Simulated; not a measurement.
# C₂H₄Al₂: reading failed and doubtful runs

3 inputs were typed for C₂H₄Al₂. Each is run as it stands; the log then has to tell whether the result can be used.

Program: an electronic-structure code, Gaussian basis. Level of theory: the settings change from run to run. These are calculated values, not measurements.

1 further run of the same task is left out (it didn't finish). Runs told in other sessions of the task aren't counted.

## Step 1: The geometry

An earlier PBE0-D4 in a triple-zeta def2 set relaxation fixed the geometry.

SMILES `C=[C]1[AlH][AlH]1`, 8 atoms, charge 0, spin multiplicity 1.

Atoms are counted from 1 here; the program's logs count them from 0.

Bond lengths: C1–C2 1.346 Å, C1–H5 1.092 Å, C1–H6 1.092 Å, C2–Al3 1.857 Å, C2–Al4 2.038 Å, Al3–Al4 2.371 Å, Al3–H7 1.574 Å, Al4–H8 1.585 Å. Angles: C2–C1–H5 122.7°, C2–C1–H6 122.7°, H5–C1–H6 114.3°, C1–C2–Al3 159.8°, C1–C2–Al4 90.7°, Al3–C2–Al4 74.8°, C2–Al3–Al4 56.1°, C2–Al3–H7 134.5°, Al4–Al3–H7 160.7°, C2–Al4–Al3 49.1°, C2–Al4–H8 128.3°, Al3–Al4–H8 175.4°.

## Step 2: Input 1

The input, in.yaml:

```yaml
crystal:
  periodic: [false, false, false]
  atoms:
    - {symbol: C, position_ang: [-0.586698, 1.163199, -0.192934]}
    - {symbol: C, position_ang: [0.501889, 0.440252, 0.128995]}
    - {symbol: Al, position_ang: [1.751796, -0.932767, 0.103098]}
    - {symbol: Al, position_ang: [-0.593965, -1.277261, 0.082259]}
    - {symbol: H, position_ang: [-0.749549, 1.571226, -1.193155]}
    - {symbol: H, position_ang: [-1.332908, 1.467559, 0.544211]}
    - {symbol: H, position_ang: [3.267523, -1.052616, 0.509762]}
    - {symbol: H, position_ang: [-2.166089, -1.436693, -0.037937]}
basis:
  gaussian: {orbitals: cc-pVDZ, final_grid: {core_spheres: 1, valence_spheres: 1, degree: 1}}
hamiltonian: {xc: {name: r2SCAN}}
output: {forces: true}
```

Launch:

```sh
> dft run in.yaml --threads 2 --pin off --events-out ev --progress --plain --max-ram 4352MiB
```

The program printed, shortened:

```text
Functional definition: r2SCAN
  name "r2SCAN"
  cite "Furness, Kaplan, Ning, Perdew & Sun, J. Phys. Chem. Lett. 11, 8208 (2020) doi:10.1021/acs.jpclett.0c02405"
  cite "Furness, Kaplan, Ning, Perdew & Sun, J. Phys. Chem. Lett. 11, 9248 (2020) doi:10.1021/acs.jpclett.0c03077"
  parent r2scan
[...]
1098 factors; their error is unknown
[...]
a density is far from that of the atoms, so the factors are made again for it
977 factors; integrals over basis functions are off by at most 6.5e-4 eV
[...]
mean field -15317.64363674 eV, -562.9130209783 hartree, gradient 1.3e-5 eV, S^2 0.000000; 0 other end points of the search recorded, 0 dependent functions left out
[...]
reference -15317.64366913 eV, -562.9130221687 hartree; 21, 21 occupied and 63, 63 virtual orbitals, 977 factors
Total energy: -15317.64366913 eV, -562.9130221687 hartree
Atom 0 at    -0.586698     1.163199    -0.192934 Å, force    -1.195728     2.488889    19.920068 eV/Å
Atom 1 at     0.501889     0.440252     0.128995 Å, force    -6.244020   -10.142531   -25.049771 eV/Å
Atom 2 at     1.751796    -0.932767     0.103098 Å, force     7.385831    22.220194     8.224805 eV/Å
Atom 3 at    -0.593965    -1.277261     0.082259 Å, force    -8.379975    -4.358829    -1.279507 eV/Å
Atom 4 at    -0.749549     1.571226    -1.193155 Å, force     6.561979    -7.396715     3.417677 eV/Å
Atom 5 at    -1.332908     1.467559     0.544211 Å, force     8.013844    -0.793886    -4.107435 eV/Å
Atom 6 at     3.267523    -1.052616     0.509762 Å, force    -3.888208    -3.102734    -0.391654 eV/Å
Atom 7 at    -2.166089    -1.436693    -0.037937 Å, force    -2.253722     1.085613    -0.734185 eV/Å
Dipole moment:    -2.603531     1.299579     0.206234 e Å
```

Wall time 4 s (2 threads of Arm Neoverse V1, shared host).

What is wrong: The run converged, but a converged run isn't a right one. The integration grid is far too coarse. Its energy carries the error of the grid. Fix: drop final_grid and take the default grid.

## Step 3: Input 2

The input, in.yaml:

```yaml
crystal:
  periodic: [false, false, false]
  atoms:
    - {symbol: C, position_ang: [-0.546534, 1.177338, -0.171775]}
    - {symbol: C, position_ang: [0.464285, 0.458848, 0.137114]}
    - {symbol: Al, position_ang: [1.766040, -0.878783, 0.107851]}
    - {symbol: Al, position_ang: [-0.572801, -1.291642, 0.083191]}
    - {symbol: H, position_ang: [-0.760951, 1.545783, -1.214848]}
    - {symbol: H, position_ang: [-1.281445, 1.493105, 0.556668]}
    - {symbol: H, position_ang: [3.317617, -1.037967, 0.486317]}
    - {symbol: H, position_ang: [-2.175365, -1.426763, -0.019048]}
basis:
  gaussian: {orbitals: "6-31G*"}
hamiltonian: {xc: {name: BLYP}, dispersion: d3bj}
outputs: {forces: true}
output: {forces: true}
```

The command is unchanged.

The program printed:

```text
Error: YAML parse error: error: line 15 column 1: unknown field `outputs`, expected one of crystal, accuracy, basis, kpoints, hamiltonian, magnetization, projection, total_charge, correlation, batch, efield, external_charges, scf, relax, neb, saddle, md, ramp, phonons, dielectric, real_time, elastic, magnetic_configurations, gw, evaluate, workflow, output, checkpoint, execution
  --> <input>:15:1
   |
13 |   gaussian: {orbitals: "6-31G*"}
14 | hamiltonian: {xc: {name: BLYP}, dispersion: d3bj}
15 | outputs: {forces: true}
   | ^ unknown field `outputs`, expected one of crystal, accuracy, basis, kpoints, hamiltonian, magnetization, projection, total_charge, correlation, batch, efield, external_charges, scf, relax, neb, saddle, md, ramp, phonons, dielectric, real_time, elastic, magnetic_configurations, gw, evaluate, workflow, output, checkpoint, execution
16 | output: {forces: true}
   |
```

Run time: 0.05 s. Hardware: 2 threads of Arm Neoverse V1, shared host.

**Diagnosis.** Refused before any calculation. The input holds a key that doesn't belong there. Its coordinates are also moved off the relaxed structure (shortest distance 1.08 Å, against 1.09 Å), and have to be restored too. 

## Step 4: Input 3

The input, in.yaml:

```yaml
crystal:
  periodic: [false, false, false]
  atoms:
    - {symbol: C, position_ang: [-0.586698, 1.163199, -0.192934]}
    - {symbol: C, position_ang: [0.501889, 0.440252, 0.128995]}
    - {symbol: Al, position_ang: [1.751796, -0.932767, 0.103098]}
    - {symbol: Al, position_ang: [-0.593965, -1.277261, 0.082259]}
    - {symbol: H, position_ang: [-0.749549, 1.571226, -1.193155]}
    - {symbol: H, position_ang: [-1.332908, 1.467559, 0.544211]}
    - {symbol: H, position_ang: [3.267523, -1.052616, 0.509762]}
    - {symbol: H, position_ang: [-2.166089, -1.436693, -0.037937]}
basis:
  gaussian: {orbitals: def2-mTZVPP}
hamiltonian: {xc: {name: HF}, dispersion: d2}
output: {forces: true}
```

Launched as before.

The program printed:

```text
Error: YAML parse error: error: line 14 column 43: hamiltonian.dispersion: `d2` is not `none`, `rvv10`, `d3bj`, `d3bjatm`, `d4` or a map `{method: …, s8: …, a1: …, a2_bohr: …}` (numbers without units, a2 in bohr) or `{method: …, functional: …}`
  --> <input>:14:43
   |
12 | basis:
13 |   gaussian: {orbitals: def2-mTZVPP}
14 | hamiltonian: {xc: {name: HF}, dispersion: d2}
   |                                           ^ hamiltonian.dispersion: `d2` is not `none`, `rvv10`, `d3bj`, `d3bjatm`, `d4` or a map `{method: …, s8: …, a1: …, a2_bohr: …}` (numbers without units, a2 in bohr) or `{method: …, functional: …}`
15 | output: {forces: true}
   |
```

Wall time 0.05 s (2 threads of Arm Neoverse V1, shared host).

What is wrong: Refused before any calculation. d2 isn't among the dispersion terms that the program offers. Cure: name d3bj, d3bjatm, d4 or rvv10, or leave the key out.

## Step 5: Summary

```
input           level      ended                                                        cause    time
    1  r2SCAN/cc-pVDZ  converged                       the integration grid is far too coarse     4 s
    2     BLYP/6-31G*    refused              the input holds a key that doesn't belong there  0.05 s
    3  HF/def2-mTZVPP    refused  d2 isn't among the dispersion terms that the program offers  0.05 s
```

1 converged, 2 refused. A refusal costs next to no computing time. The dangerous case is the input that converges on a wrong geometry, charge, spin, basis or grid: often only a look at the input shows it.
